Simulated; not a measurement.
# LuSb: elastic constants

Aim: for LuSb, tighten the relaxation for response calculations and compute the elastic constants.

Method: DFT PBE, scalar-relativistic, plane waves, PAW.

**Experimental background.**

All the values come from films grown by molecular-beam epitaxy on GaSb(001) [1, 2]. The substrate's lattice parameter is about 0.7% larger than that of LuSb [2], so a coherent film would be under slight in-plane tension.

Shubnikov–de Haas (SdH) oscillations at 2 K give Fermi wavevectors for films of two thicknesses. From 40 to 20 monolayers, the hole pocket β at Γ shrinks from 0.1504 to 0.1436 Å⁻¹, while the electron pocket α at X, along its semi-minor axis, barely changes, from 0.112 to 0.1107 Å⁻¹ [1]. The source attributes the change in electronic structure to dimensional confinement [1]. The 40-monolayer values are therefore the ones to set beside a bulk calculation; the thinner film calls for a slab.

Effective masses come from two techniques. Thermal damping of the SdH oscillations gives 0.19 mₑ for α and 0.22 mₑ for β in a 14.2 nm film [2]. These are cyclotron masses, to be compared with a calculated orbital average. Parabolic fits to photoemission bands give masses along single directions: 0.09 and 1.02 mₑ along the minor and major axes of α, 0.26 mₑ for β along [100], and 0.45 and 0.36 mₑ for the hole pocket δ along [100] and [110] [2]. Spin–orbit coupling is essential in calculating the hole masses, since it splits the Sb 5p bands at Γ by several tenths of an eV.

A Bloch–Grüneisen description of the resistivity gives a Debye temperature of 267 K, far below that of single crystals [2]. It comes from a thin film with growth defects and is doubtful as a test of bulk phonons.

Sources

[1] "Controlling magnetoresistance by tuning semimetallicity through dimensional confinement and heteroepitaxy" (2020, arXiv:2002.06167)
[2] "Weak antilocalization in quasi-two-dimensional electronic states of epitaxial LuSb thin films" (2019, arXiv:1902.00048)

Compared below:

From “Electronic structure of RSb (R = Y, Ce, Gd, Dy, Ho, Tm, Lu) studied by angle-resolved photoemission spectroscopy”, 2017, arxiv:1704.06237, for a bulk crystal of LuSb: lattice constant a 6.06 Å.

The results are compared with them further down.

**1. Starting point**

The structure is cubic, space group Fm-3m (No. 225). Conventional cell: a = 6.093 Å, b = 6.093 Å, c = 6.093 Å, α = 90.00°, β = 90.00°, γ = 90.00°. Lu (site symmetry m-3m) has 6 Sb at 3.05 Å as nearest neighbours. Around Sb (site symmetry m-3m) lie 6 Lu at 3.05 Å.

As a file:

```cif
data_structure
_symmetry_space_group_name_H-M 'Fm-3m'
_symmetry_Int_Tables_number 225
_cell_length_a 6.0930
_cell_length_b 6.0930
_cell_length_c 6.0930
_cell_angle_alpha 90.000
_cell_angle_beta 90.000
_cell_angle_gamma 90.000
_cell_volume 226.20
loop_
_atom_site_label
_atom_site_type_symbol
_atom_site_symmetry_multiplicity
_atom_site_Wyckoff_symbol
_atom_site_fract_x
_atom_site_fract_y
_atom_site_fract_z
_atom_site_occupancy
Lu1 Lu 4 a 0.00000 0.00000 0.00000 1
Sb1 Sb 4 b 0.50000 0.00000 0.00000 1
```

It goes back to an entry of the Materials Project.

This cell was relaxed beforehand with the same method: volume 28.27 Å³/atom, gap on the mesh none (metal).

**2. Relaxing to 0.001 eV/Å, with the smearing for a metal**

Response runs need a geometry at rest under their own mesh and occupations; hence this stricter relaxation.

Input file input.yaml:

```yaml
crystal:
  lattice:
    - [0.0, 3.0464877587, 3.0464877587]
    - [3.0464877587, 0.0, 3.0464877587]
    - [3.0464877587, 3.0464877587, 0.0]
  atoms:
    - { symbol: Lu, position: [0.0, 0.0, 0.0] }
    - { symbol: Sb, position: [0.5, 0.5, 0.5] }
basis:
  ecutwfc: 420
kpoints:
  mp_grid: { grid: [12, 12, 12] }
hamiltonian:
  xc: pbe
scf:
  occupations: { method: fermi_dirac, width: 0.15 }
output:
  forces: true
  stress: true
  eigenvalues: true
relax:
  adjacent_minimum: "off"
  f_tol: 0.001
  max_steps: 60
  cell: { stress_tol: 0.01 }
```

On the command line:

```
$ dft run input.yaml --threads 1 --pin off --max-ram 2560MiB --backend cpu --events-out ev --progress --plain --runs-dir out
```

The log of the run, shortened:

```text
Warning: RAYON_NUM_THREADS=1 ignored (pool sized by the plan → 1); use --threads N
band count auto-derived: 25 (N_el = 40.0; filled up to band 20; 24 by the electrons, moments and atoms)
[...]
Pseudopotentials: kind: paw
Pseudopotential: Lu, paw, valence charge 25, recommended cutoff 420 eV (normal), Lu.paw
Pseudopotential: Sb, paw, valence charge 15, recommended cutoff 420 eV (normal), Sb.paw
Functional definition: PBE
[...]
Crystal: 2 atoms, lattice volume = 56.549 Å³
Basis set: ecut = 420 eV, 1067 PW (Γ), exchange–correlation on 60×60×60 points (8 copies of the dense FFT grid, shifted against one another)
Bands: 25, of which v1, the nominal top of the filled ones, is band 20 counted from 1 (19 counted from 0)
Symmetry: 48 space group operations
Space group: Fm-3m (ITA 225), of the structure as read, at distance tolerance 3.8e-5 Å
k-points: 72 of 1728
[...]
SCF iter   1: F=—  HF=-21218.920367 eV  |F-HF|=—  |Δ(HF+E_count)|=         —  Δρ=9.49e-4  dr2=4.59e-4  ethr=1.77e-3  ⟨swp⟩=5.2  Hψ=8577  notcnv=0
[...]
relax step   1: F+E_penalty+E_count = -21218.91760451 eV  Δ(F+E_penalty+E_count) = +0.000e0 eV  max|allowed force component| = 4.727e-29 eV/Å  Δτ_max = 0.0000 Å  P = -0.029 GPa  Ω = 56.549 Å³  (8 SCF iters, dr2 threshold 1.00e-7 eV, accepted)
[...]
relax step   3: F+E_penalty+E_count = -21218.91761363 eV  Δ(F+E_penalty+E_count) = +3.676e-6 eV  max|allowed force component| = 1.992e-29 eV/Å  Δτ_max = 0.0000 Å  P = -0.000 GPa  Ω = 56.523 Å³  energy of the carried Pulay correction = +6.721e-6 eV  (6 SCF iters, dr2 threshold 1.16e-9 eV, accepted)
[...]
relax step   4: F+E_penalty+E_count = -21218.91760390 eV  Δ(F+E_penalty+E_count) = +9.731e-6 eV  max|allowed force component| = 2.584e-29 eV/Å  Δτ_max = 0.0000 Å  P = -0.000 GPa  Ω = 56.523 Å³  stress off target by 5.97e-5 GPa  SCF on the basis re-selected at this cell (its energy is not [...]
SCF converged after 6 iterations
Free energy (F): -21218.917604 eV
[...]
E sigma→0 (E₀):  -21218.905542 eV
Entropy (-TS):   -0.024124 eV (-12.062 meV/atom)
Fermi energy:    12.294945 eV
[...]
--- Forces (eV/Å), atoms counted from 1 ---
  atom   1  Lu    -0.00000000     0.00000000    -0.00000000
  atom   2  Sb     0.00000000     0.00000000    -0.00000000
[...]
--- Stress (GPa, compression-positive) ---
       -0.000060      -0.000000       0.000000
       -0.000000      -0.000060      -0.000000
       -0.000000      -0.000000      -0.000060
  P = ⅓ Tr σ = -0.0001 GPa (-0.001 kbar)
--- Band table (eV; the first three rows and the last of 72) ---
[... band rows left out ...]
[...]
--- Relaxed structure (3 steps of the walk, 3 accepted, 1 SCFs on fresh bases) ---
  F+E_penalty+E_count = -21218.91760390 eV   max|allowed force component| = 2.584e-29 eV/Å   (the final SCF, on the basis selected at the relaxed cell)
  cell:  # Å, volume = 56.5230 Å³
    - [9.9359754641464e-34, 3.046012352325369, 3.046012352325369]
    - [3.046012352325369, 5.095372032895593e-35, 3.046012352325369]
    - [3.046012352325369, 3.046012352325369, -9.9359754641464e-34]
  atoms:
    - { symbol: Lu, position: [7.717046283728069e-38, -3.601288269704626e-38, -1.5948562312793121e-37] }
    - { symbol: Sb, position: [0.5, 0.5, 0.5] }
```

Run time: 50 s. Hardware: 1 thread of Arm Neoverse N1, shared host; peak memory 0.45 GiB.

The steps of the relaxation:

| step | energy from step 1 (eV/cell) | largest force component (eV/Å) | pressure (GPa) | volume (Å³) |
| --- | --- | --- | --- | --- |
| 1 | 0.0000 | 0.0000 | -0.03 | 56.55 |
| 2 | 0.0000 | 0.0000 | 0.02 | 56.50 |
| 3 | 0.0000 | 0.0000 | 0.00 | 56.52 |
| 4 | 0.0000 | 0.0000 | 0.00 | 56.52 |

Step 1 is the start. Step 4 repeats the geometry before it on a plane-wave basis chosen anew for that cell, so its energy need not be comparable with the rows above.

Lengths and angles in the start's conventional setting:

|  | before | after | change |
| --- | --- | --- | --- |
| a (Å) | 6.093 | 6.092 | 0.0 % |
| b (Å) | 6.093 | 6.092 | 0.0 % |
| c (Å) | 6.093 | 6.092 | 0.0 % |
| volume (Å³/atom) | 28.27 | 28.26 | 0.0 % |
| shortest distance (Å) | 3.046 | 3.046 | 0.0 % |
| space group (0.01 Å) | Fm-3m | Fm-3m | same |

The run keeps the 48 symmetry operations of the start, so it could not have lowered the symmetry.

(Continued in part 2 of 2.)
